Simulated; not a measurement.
# InSe: rattled cells

This session takes InSe and sets out to see what random moves of the atoms cost.

A COD entry behind a cell of this session may itself be a prediction, so a difference from it is no test against experiment.

Method: DFT LDA, scalar-relativistic, plane waves, PAW.

1 further run of the same task is left out (it didn't finish).

### 1 The system as given

Symmetry: R3m, No. 160, trigonal system. The conventional cell has a = 4.000 Å, b = 4.000 Å, c = 24.950 Å, α = 90.00°, β = 90.00°, γ = 120.00°. In (site symmetry 3m) is surrounded by 3 Se at 2.64 Å and 1 In at 2.80 Å. Se (site symmetry 3m) is surrounded by 3 In at 2.64 Å.

Coordinates:

```cif
data_structure
_symmetry_space_group_name_H-M 'P 1'
_symmetry_Int_Tables_number 1
_cell_length_a 8.6314
_cell_length_b 8.6314
_cell_length_c 8.6314
_cell_angle_alpha 26.796
_cell_angle_beta 26.796
_cell_angle_gamma 26.796
_cell_volume 115.24
loop_
_atom_site_label
_atom_site_type_symbol
_atom_site_fract_x
_atom_site_fract_y
_atom_site_fract_z
_atom_site_occupancy
In1 In 0.00000 0.00000 0.00000 1
In2 In 0.11220 0.11220 0.11220 1
Se1 Se 0.61550 0.61550 0.61550 1
Se2 Se 0.83000 0.83000 0.83000 1
```

The cell is taken as given, not relaxed at this level.

### 2 Zero of energy

The reference gives a free energy of -21682.7337 eV, pressure -1.44 GPa, largest force 0.133 eV/Å and gap on the mesh 0.18 eV. It was computed beforehand with the settings of the runs below.

### 3 Next: rattled cells

All atoms are moved at random with no net shift, in some cells together with a random strain.

### 4 Point rms move = 0.229 Å

The input, input.yaml:

```yaml
crystal:
  lattice:
    - [1.9999996503, 1.1547003365, 8.31667]
    - [-1.9999996503, 1.1547003365, 8.31667]
    - [0.0, -2.309400673, 8.31667]
  atoms:
    - { symbol: In, position: [-0.011798506, 0.0352403238, -0.0375587739] }
    - { symbol: In, position: [0.0710220294, 0.0833876488, 0.1935489486] }
    - { symbol: Se, position: [0.6780982256, 0.5661653161, 0.6129079458] }
    - { symbol: Se, position: [0.820378251, 0.8729067114, 0.7888018795] }
basis:
  ecutwfc: 420
kpoints:
  mp_grid: { grid: [12, 12, 12] }
hamiltonian:
  xc: lda
scf:
  occupations: { method: gaussian, width: 0.03 }
output:
  forces: true
  stress: true
  eigenvalues: true
```

Run with:

```
$ dft run input.yaml --threads 2 --pin off --max-ram 5120MiB --backend cpu --events-out ev --progress --plain --runs-dir out
```

The program printed (excerpt; [...] marks lines left out):

```text
Warning: RAYON_NUM_THREADS=2 ignored (pool sized by the plan → 2); use --threads N
[...]
Pseudopotentials: kind: paw
Pseudopotential: In, paw, valence charge 13, recommended cutoff 420 eV (normal), In.paw
Pseudopotential: Se, paw, valence charge 16, recommended cutoff 420 eV (normal), Se.paw
Functional definition: SPW92
[...]
Crystal: 4 atoms, lattice volume = 115.239 Å³
Basis set: ecut = 420 eV, 2283 PW (Γ), FFT grids on a1−a3, a2−a3, a3
Bands: 35, of which v1, the nominal top of the filled ones, is band 29 counted from 1 (28 counted from 0)
Symmetry: 1 space group operations
Space group: P1 (ITA 1), of the structure as read, at distance tolerance 4.9e-5 Å
k-points: 868 of 1728 (time reversal used)
[...]
SCF iter   1: F=—  HF=-21681.076504 eV  |F-HF|=—  |Δ(HF+E_count)|=         —  Δρ=7.21e-3  dr2=8.95e-2  ethr=1.77e-3  ⟨swp⟩=6.8  Hψ=135135  notcnv=0
[...]
SCF iter   7: F=-21681.054204 eV  HF=-21681.054204 eV  |F-HF|=5.70e-9  |Δ(HF+E_count)|=   2.09e-8  Δρ=4.29e-6  dr2=2.73e-8  ethr=1.72e-10  ⟨swp⟩=5.9  Hψ=114741  notcnv=0
[...]
SCF converged after 7 iterations
Free energy (F): -21681.054204 eV
[...]
E sigma→0 (E₀):  -21681.054198 eV
Entropy (-TS):   -0.000012 eV (-0.003 meV/atom)
Fermi energy:    7.523750 eV
[...]
--- Forces (eV/Å), atoms counted from 1 ---
  atom   1  In     3.31262821    -1.83702954     3.16580268
  atom   2  In     0.02151861     4.87084209    -3.60042075
  atom   3  Se    -3.39972430     1.74998231    -2.27259453
  atom   4  Se     0.06557840    -4.78378530     2.70716626
[...]
--- Stress (GPa, compression-positive) ---
        4.789174      -3.797336       5.154923
       -3.797336      12.519517      -9.361069
        5.154923      -9.361069       3.288157
  P = ⅓ Tr σ = 6.8656 GPa (68.656 kbar)
--- Band table (eV; the first three rows and the last of 868) ---
[...]
```

Run time: 2.6 min. Hardware: 2 threads of Arm Neoverse V1, shared host; peak memory 2.3 GiB.

### 5 Point rms move = 0.083 Å

The input, input.yaml:

```yaml
crystal:
  lattice:
    - [2.1807389906, 1.1360804406, 8.1590066826]
    - [-1.8620449654, 0.9797719198, 8.1040690167]
    - [0.0239798628, -2.4640663201, 8.1798844567]
  atoms:
    - { symbol: In, position: [0.0070108413, -0.009265489, -0.0019582316] }
    - { symbol: In, position: [0.11067604, 0.1284537621, 0.0897199475] }
    - { symbol: Se, position: [0.6222424259, 0.6172410188, 0.6104280541] }
    - { symbol: Se, position: [0.8177706928, 0.8212707081, 0.85951023] }
basis:
  ecutwfc: 420
kpoints:
  mp_grid: { grid: [12, 12, 12] }
hamiltonian:
  xc: lda
scf:
  occupations: { method: gaussian, width: 0.03 }
output:
  forces: true
  stress: true
  eigenvalues: true
```

Run with:

```
$ dft run input.yaml --threads 2 --pin off --max-ram 5120MiB --backend cpu --events-out ev --progress --plain --runs-dir out
```

The program printed (excerpt; [...] marks lines left out):

```text
[...]
SCF converged after 7 iterations
Free energy (F): -21682.487898 eV
[...]
E sigma→0 (E₀):  -21682.487897 eV
Entropy (-TS):   -0.000001 eV (-0.000 meV/atom)
Fermi energy:    7.178923 eV
[...]
--- Forces (eV/Å), atoms counted from 1 ---
  atom   1  In     0.08075632     0.21007561    -0.04832614
  atom   2  In     0.60615414    -0.54714748     0.81119875
  atom   3  Se    -0.07276769    -0.28929319    -0.17278767
  atom   4  Se    -0.61413785     0.62635893    -0.59016129
[...]
--- Stress (GPa, compression-positive) ---
       -1.585282      -2.414858      -1.468317
       -2.414858      -2.266593       1.907060
       -1.468317       1.907060      -0.462924
  P = ⅓ Tr σ = -1.4383 GPa (-14.383 kbar)
--- Band table (eV; the first three rows and the last of 868) ---
[...]
```

Wall time 2.5 min (2 threads of Arm Neoverse V1, shared host); peak memory 2.3 GiB.

### 6 Point rms move = 0.065 Å

The input, input.yaml:

```yaml
crystal:
  lattice:
    - [1.9999996503, 1.1547003365, 8.31667]
    - [-1.9999996503, 1.1547003365, 8.31667]
    - [0.0, -2.309400673, 8.31667]
  atoms:
    - { symbol: In, position: [-0.0031128985, 0.0104357724, -0.0123123216] }
    - { symbol: In, position: [0.1098329898, 0.0984891923, 0.1314192004] }
    - { symbol: Se, position: [0.6327828077, 0.6108210654, 0.6087333786] }
    - { symbol: Se, position: [0.818197101, 0.8379539699, 0.8298597426] }
basis:
  ecutwfc: 420
kpoints:
  mp_grid: { grid: [12, 12, 12] }
hamiltonian:
  xc: lda
scf:
  occupations: { method: gaussian, width: 0.03 }
output:
  forces: true
  stress: true
  eigenvalues: true
```

Run with:

```
$ dft run input.yaml --threads 2 --pin off --max-ram 5120MiB --backend cpu --events-out ev --progress --plain --runs-dir out
```

The program printed (excerpt; [...] marks lines left out):

```text
Warning: RAYON_NUM_THREADS=2 ignored (pool sized by the plan → 2); use --threads N
[...]
[... 4 set-up lines as earlier in the session ...]
[...]
Crystal: 4 atoms, lattice volume = 115.239 Å³
Basis set: ecut = 420 eV, 2283 PW (Γ), FFT grids on a1−a3, a2−a3, a3
Bands: 35, of which v1, the nominal top of the filled ones, is band 29 counted from 1 (28 counted from 0)
[... 2 set-up lines as earlier in the session ...]
k-points: 868 of 1728 (time reversal used)
[...]
SCF iter   1: F=—  HF=-21682.672198 eV  |F-HF|=—  |Δ(HF+E_count)|=         —  Δρ=6.95e-3  dr2=6.71e-2  ethr=1.77e-3  ⟨swp⟩=6.8  Hψ=132391  notcnv=0
[...]
SCF iter   7: F=-21682.654702 eV  HF=-21682.654702 eV  |F-HF|=1.39e-8  |Δ(HF+E_count)|=   5.14e-9  Δρ=4.47e-6  dr2=3.26e-8  ethr=1.72e-10  ⟨swp⟩=5.1  Hψ=113306  notcnv=0
[...]
SCF converged after 7 iterations
Free energy (F): -21682.654702 eV
[...]
E sigma→0 (E₀):  -21682.654698 eV
Entropy (-TS):   -0.000007 eV (-0.002 meV/atom)
Fermi energy:    7.327975 eV
[...]
--- Forces (eV/Å), atoms counted from 1 ---
  atom   1  In     0.43441905    -0.09804674     0.95134290
  atom   2  In    -0.30005337     0.35716138    -0.78345008
  atom   3  Se    -0.44923116     0.05524734    -0.47411263
  atom   4  Se     0.31486701    -0.31436319     0.30627670
[...]
--- Stress (GPa, compression-positive) ---
        0.242355      -0.188119       1.242578
       -0.188119       0.937998      -0.447230
        1.242578      -0.447230      -1.327338
  P = ⅓ Tr σ = -0.0490 GPa (-0.490 kbar)
--- Band table (eV; the first three rows and the last of 868) ---
[...]
```

Wall time 2.6 min (2 threads of Arm Neoverse V1, shared host); peak memory 2.3 GiB.

### 7 Point rms move = 0.190 Å

The input, input.yaml:

```yaml
crystal:
  lattice:
    - [1.9999996503, 1.1547003365, 8.31667]
    - [-1.9999996503, 1.1547003365, 8.31667]
    - [0.0, -2.309400673, 8.31667]
  atoms:
    - { symbol: In, position: [0.0053258138, 0.0338518251, -0.0527728074] }
    - { symbol: In, position: [0.0652063407, 0.1453539612, 0.1327506606] }
    - { symbol: Se, position: [0.6622061245, 0.5444361146, 0.6382335272] }
    - { symbol: Se, position: [0.824961721, 0.834058099, 0.8394886196] }
basis:
  ecutwfc: 420
kpoints:
  mp_grid: { grid: [12, 12, 12] }
hamiltonian:
  xc: lda
scf:
  occupations: { method: gaussian, width: 0.03 }
output:
  forces: true
  stress: true
  eigenvalues: true
  write_density: true
  write_potential: true
  elf: true
  volumetric_format: npy
```

Run with:

```
$ dft run input.yaml --threads 2 --pin off --max-ram 5120MiB --backend cpu --events-out ev --progress --plain --runs-dir out
```

The program printed:

```text
Warning: RAYON_NUM_THREADS=2 ignored (pool sized by the plan → 2); use --threads N
basis.fft_grid_basis auto: the FFT boxes are laid along the combinations [[1, -1, 0], [0, 1, 0], [0, -1, 1]] of the cell's own vectors, 4.000, 8.631 and 4.000 Å long. The dense box has 27×60×27 points. Along the cell's own vectors, as sized, it would have 60×60×60, 4.94 times as many. basis.fft_grid_basis: typed keeps the cell's own vectors: state it where this run's energies or levels are differenced outside the engine with another run's, or held beside a run that keeps those vectors. Those combinations have planes normal to reciprocal vector 3, as the cell's own vectors have. Each planar average written beside output.write_density, output.write_potential has a row for each plane of the box: 27. The volumetric files lie along those combinations, not along the cell's own vectors: a cube or XSF file states them, and fields.json those of NumPy files.
Engine: dft, aarch64-unknown-linux-gnu
[... 4 set-up lines as earlier in the session ...]
  exchange = slater_x
  correlation = pw_c
Crystal: 4 atoms, lattice volume = 115.239 Å³
Basis set: ecut = 420 eV, 2283 PW (Γ), FFT grids on a1−a2, a2, −a2+a3
Bands: 35, of which v1, the nominal top of the filled ones, is band 29 counted from 1 (28 counted from 0)
[... 2 set-up lines as earlier in the session ...]
k-points: 868 of 1728 (time reversal used)
Non-local potential: In, projectors of the file, l = 0: 2, l = 1: 2, l = 2: 2, l = 3: 2
Non-local potential: Se, projectors of the file, l = 0: 2, l = 1: 2, l = 2: 3, l = 3: 1
PAW form: soft (Blöchl's): semilocal exchange-correlation on the pseudo side does not see the compensation charge
PAW frozen core: In, regenerated for the run's functional, and the local potential with it (the file was generated under x = pbe(κ = 0.804, μ = 0.2195149727645171), c = pbe(β = 0.06672455060314922))
PAW frozen core: Se, regenerated for the run's functional, and the local potential with it (the file was generated under x = pbe(κ = 0.804, μ = 0.2195149727645171), c = pbe(β = 0.06672455060314922))
PAW one-centre angular grid: In, 590 points (default); XC on 64 Gauss nodes
PAW one-centre angular grid: Se, 590 points (default); XC on 64 Gauss nodes
Initial density: superposition of atomic densities (neutral atoms: chi_scale 0, normalization atom), corrected by the library's trained network
Initial wavefunctions: pseudopotential atomic-orbital guess
Functional: x = slater, c = lda
SCF iter   1: F=—  HF=-21681.953137 eV  |F-HF|=—  |Δ(HF+E_count)|=         —  Δρ=6.98e-3  dr2=7.52e-2  ethr=1.77e-3  ⟨swp⟩=6.8  Hψ=133484  notcnv=0
preconditioner: auto → Resta (q_TF=auto, 2.433 Å⁻¹)  ε∞=3.4  [insulator: Δε(μ)=0.046 eV  Ē_g=13.854 eV  σ=0.030 eV  W_gap=0.69  n_scr=30 (ndim 8)  ℏωp=21.3 eV  f_vac=0.077  D(μ)=0.04/eV (n_scr^D=0)  ε∞_Penn≈3.4]
SCF iter   2: F=—  HF=-21681.935647 eV  |F-HF|=—  |Δ(HF+E_count)|=   1.75e-2  Δρ=2.88e-3  dr2=5.38e-3  ethr=1.30e-4  ⟨swp⟩=3.9  Hψ=59134  notcnv=0  defer=1163
SCF iter   3: F=—  HF=-21681.934462 eV  |F-HF|=—  |Δ(HF+E_count)|=   1.18e-3  Δρ=1.02e-3  dr2=9.25e-4  ethr=9.28e-6  ⟨swp⟩=2.0  Hψ=37016  notcnv=0  defer=1163
SCF iter   4: F=—  HF=-21681.934341 eV  |F-HF|=—  |Δ(HF+E_count)|=   1.21e-4  Δρ=2.55e-4  dr2=6.54e-5  ethr=1.59e-6  ⟨swp⟩=1.9  Hψ=32664  notcnv=0  defer=1163
SCF iter   5: F=—  HF=-21681.934345 eV  |F-HF|=—  |Δ(HF+E_count)|=   3.89e-6  Δρ=5.10e-5  dr2=3.15e-6  ethr=1.13e-7  ⟨swp⟩=2.8  Hψ=50501  notcnv=0  defer=1163
SCF iter   6: F=—  HF=-21681.934346 eV  |F-HF|=—  |Δ(HF+E_count)|=   1.08e-6  Δρ=1.10e-5  dr2=2.00e-7  ethr=5.43e-9  ⟨swp⟩=2.0  Hψ=50049  notcnv=0  defer=1163
SCF iter   7: F=-21681.934346 eV  HF=-21681.934346 eV  |F-HF|=9.26e-9  |Δ(HF+E_count)|=   2.68e-8  Δρ=4.34e-6  dr2=2.94e-8  ethr=1.72e-10  ⟨swp⟩=13.0  Hψ=236253  notcnv=0
SCF 1 converged in 7 iterations: F = -21681.934346 eV  dr2 = 2.94e-8
  Residual-converged pass: ⟨swp⟩=1.0  Hψ=33883  notcnv=0  max |occ|·‖R‖ = 7.1e-9 eV (tolerance 1.0e-8 eV)  dr2=2.94e-8  dr2_onsite=1.20e-8  max |Δocc| = 1.2e-11
SCF converged after 7 iterations
Free energy (F): -21681.934346 eV
Harris-Foulkes:  -21681.934346 eV  (|F-HF|=9.26e-9)
Internal energy: -21681.934327 eV  (E = F + TS)
E sigma→0 (E₀):  -21681.934336 eV
Entropy (-TS):   -0.000019 eV (-0.005 meV/atom)
Fermi energy:    7.342516 eV
--- Per-component energies (eV) ---
  E_band       = -926.342854
  E_kinetic    = 726.967319
  E_local      = -7970.733062  (includes V_loc(G=0)·N_el)
  E_nonlocal   = -437.870621
  E_hartree    = 3666.839091
  E_xc         = -634.324440
  E_vxc        = -399.219288  (∫ρ·V_xc dr)
  E_paw        = -11684.572873  (= ΣΔE_a)
  E_vpaw       = -179.174957  (= ΣTr[D̂ρ^β])
  E_aug_tail   = -0.001148  (compensation charges beyond the density's cutoff)
  E_ewald      = -5353.242390
  E_core_change = 5.003797  (= ΣΔE_core)
  E_smearing   = -0.000019  (= −TS)
  E_closure    = -0.000000  (closes the sum)
  Σ components = -21681.934346   (vs F -21681.934346, Δ=0.00e0)
--- Forces (eV/Å), atoms counted from 1 ---
  atom   1  In     3.21186334    -1.98978279     2.71249246
  atom   2  In     0.70781077     0.11584165    -0.69496193
  atom   3  Se    -3.35894478     1.93295509    -1.89220482
  atom   4  Se    -0.56072629    -0.05901383    -0.12536595
  max |Σ_I F_I| component: 4.02e-5 eV/Å
--- Stress (GPa, compression-positive) ---
        5.010609      -4.392939       4.802791
       -4.392939       0.212831      -2.900737
        4.802791      -2.900737      -0.666118
  P = ⅓ Tr σ = 1.5191 GPa (15.191 kbar)
--- Band table (eV; the first three rows and the last of 868) ---
  k-point 0: bands = ["-40.6807", "-40.6580", "-40.6418", "-40.5888", "-40.5870", "-40.4488", "-40.4467", "-40.4265", "-40.4083", "-40.4051", "-8.1816", "-7.5747", "-7.5559", "-7.4429", "-7.4291", "-7.2875", "-7.2386", "-7.1405", "-7.1112", "-7.0934", "-6.4258", "-5.9643", "0.9425", "3.5948", "5.2209", "5.5713", "5.8266", "6.0777", "6.1969", "8.7282", "9.1001", "11.0349", "11.7686", "12.0447", "12.3926"]
  k-point 1: bands = ["-40.6807", "-40.6580", "-40.6418", "-40.5888", "-40.5870", "-40.4488", "-40.4467", "-40.4265", "-40.4083", "-40.4051", "-8.1888", "-7.5747", "-7.5526", "-7.4447", "-7.4334", "-7.3201", "-7.2336", "-7.1333", "-7.1101", "-7.0923", "-6.3576", "-5.9015", "0.9991", "3.4582", "5.0570", "5.3069", "5.7291", "5.9918", "6.1311", "8.9010", "9.4512", "10.7831", "11.7464", "12.0393", "12.2448"]
  k-point 2: bands = ["-40.6807", "-40.6580", "-40.6418", "-40.5888", "-40.5870", "-40.4488", "-40.4466", "-40.4265", "-40.4083", "-40.4050", "-8.2082", "-7.5752", "-7.5427", "-7.4597", "-7.4384", "-7.3826", "-7.2205", "-7.1322", "-7.1042", "-7.0824", "-6.1739", "-5.7288", "1.1474", "3.0674", "4.3315", "5.0588", "5.4629", "5.7823", "6.1909", "9.0466", "9.7155", "10.6514", "11.2444", "12.2020", "12.5606"]
  k-point 867: bands = ["-40.6807", "-40.6580", "-40.6418", "-40.5888", "-40.5870", "-40.4488", "-40.4467", "-40.4265", "-40.4083", "-40.4051", "-8.1809", "-7.5753", "-7.5563", "-7.4430", "-7.4294", "-7.2901", "-7.2378", "-7.1428", "-7.1110", "-7.0933", "-6.3308", "-6.0732", "1.4282", "2.5599", "5.1705", "5.8371", "6.0752", "6.2074", "7.2461", "7.3583", "9.0894", "11.0682", "11.9182", "12.2346", "12.4678"]
```

Run time: 4.3 min. Hardware: 2 threads of Arm Neoverse V1, shared host; peak memory 2.3 GiB.

Density in a lattice plane of the grid's cell (edges 4.00 and 4.00 Å, at 0.343 of the third edge), which holds In.

Values in e/Å³, 12 rows by 12 columns:
```
 0.53  1.22  1.68  1.21  0.53  0.25  0.18  0.18  0.19  0.21  0.22  0.29
 0.22  0.30  0.41  0.41  0.28  0.19  0.16  0.18  0.21  0.23  0.23  0.21
 0.16  0.14  0.14  0.14  0.13  0.11  0.11  0.14  0.19  0.22  0.23  0.20
 0.15  0.11  0.08  0.07  0.06  0.06  0.08  0.10  0.15  0.20  0.21  0.19
 0.16  0.11  0.07  0.05  0.04  0.04  0.05  0.07  0.12  0.17  0.21  0.20
 0.21  0.14  0.08  0.05  0.03  0.03  0.03  0.06  0.11  0.17  0.24  0.25
 0.49  0.29  0.14  0.07  0.04  0.03  0.03  0.05  0.11  0.23  0.42  0.56
 2.11  1.16  0.42  0.14  0.07  0.04  0.04  0.06  0.12  0.30  0.89  1.85
 6.65  4.63  1.63  0.37  0.13  0.07  0.05  0.06  0.12  0.31  1.32  4.12
10.05 10.56  5.19  1.18  0.30  0.12  0.08  0.08  0.11  0.24  0.98  4.22
 6.87 10.70  7.53  2.38  0.56  0.19  0.12  0.11  0.13  0.19  0.48  2.15
 2.08  4.80  5.08  2.48  0.72  0.25  0.16  0.15  0.16  0.18  0.26  0.62
```
Columns run along the first of these edges and rows up along the second, over one cell in 12 and 12 even steps from the bottom left corner. Atoms in the plane (fractional): In at (0.07, 0.13).

ELF in the same plane.

Ten even steps from ' ' (0.00) to '@' (0.57):
```
====--------======----==**##%%%%@@@@%%%%**++====
--==========++====----==**##%%@@@@@@@@@@%%##++==
================------==++##%%@@@@@@@@@@@@%%##**
**++==----------------==++**%%@@@@@@@@@@@@@@%%##
##**++==----------------==**##%%@@@@@@@@@@@@@@%%
##**++==----------::::----++**##%%@@@@@@@@@@@@%%
##**++==--::::::::..::::::--++**##%%@@@@@@@@@@%%
##**++==--::..............::--==++**##%%%%%%%%%%
**++++==--::....        ....::--==++******####**
++++====--::....          ..::::--============++
----====--::::..          ....::----------------
====--------::::..        ....::--------========
==========----::::..      ..::::----============
::::--======----::::........::::----========--::
    ..::======------::......::::----======--..  
        ::======------::::::----------====--..  
          ::====------------========--====--::  
          ..--====----====++++++++++==--====--..
..        ..--====----==++**********++========--
--::..  ....--====----==**####%%%%%%##**========
```
Columns run along the first of these edges and rows up along the second, over one cell in 24 and 20 even steps from the bottom left corner. Atoms in the plane (fractional): In at (0.07, 0.13).

Both are smooth fields of the valence electrons: close to the nuclei they are not physical.

Maxima of ELF outside the ion cores: 0.87 beside Se, off the lines to its neighbours, 1.0 Å from Se; 0.82 on the Se–In line, 0.9 Å from Se; 0.80 in the shell around Se, 0.9 Å from Se.

### 8 Point rms move = 0.125 Å

The input, input.yaml:

```yaml
crystal:
  lattice:
    - [1.9999996503, 1.1547003365, 8.31667]
    - [-1.9999996503, 1.1547003365, 8.31667]
    - [0.0, -2.309400673, 8.31667]
  atoms:
    - { symbol: In, position: [0.027217546, -0.0026080924, -0.0206692819] }
    - { symbol: In, position: [0.0784832588, 0.1234117714, 0.1210279977] }
    - { symbol: Se, position: [0.620454734, 0.6356196708, 0.6040593308] }
    - { symbol: Se, position: [0.8315444612, 0.8012766502, 0.8532819534] }
basis:
  ecutwfc: 420
kpoints:
  mp_grid: { grid: [12, 12, 12] }
hamiltonian:
  xc: lda
scf:
  occupations: { method: gaussian, width: 0.03 }
output:
  forces: true
  stress: true
  eigenvalues: true
```

Run with:

```
$ dft run input.yaml --threads 2 --pin off --max-ram 5120MiB --backend cpu --events-out ev --progress --plain --runs-dir out
```

The program printed (excerpt; [...] marks lines left out):

```text
[...]
SCF converged after 7 iterations
Free energy (F): -21682.589249 eV
[...]
E sigma→0 (E₀):  -21682.589249 eV
Fermi energy:    7.277409 eV
[...]
--- Forces (eV/Å), atoms counted from 1 ---
  atom   1  In    -0.51001371    -0.18667572    -0.12730348
  atom   2  In     0.62493208    -0.25927481     1.04023850
  atom   3  Se     0.54905147     0.13400301    -0.47165366
  atom   4  Se    -0.66396852     0.31194680    -0.44133470
[...]
--- Stress (GPa, compression-positive) ---
       -0.405689       0.054228      -2.229129
        0.054228      -1.254129       0.465938
       -2.229129       0.465937       1.254832
  P = ⅓ Tr σ = -0.1350 GPa (-1.350 kbar)
--- Band table (eV; the first three rows and the last of 868) ---
[...]
```

It took 2.9 min on 2 threads of Arm Neoverse V1, shared host; peak memory 2.3 GiB.

(Continued in part 2 of 2.)
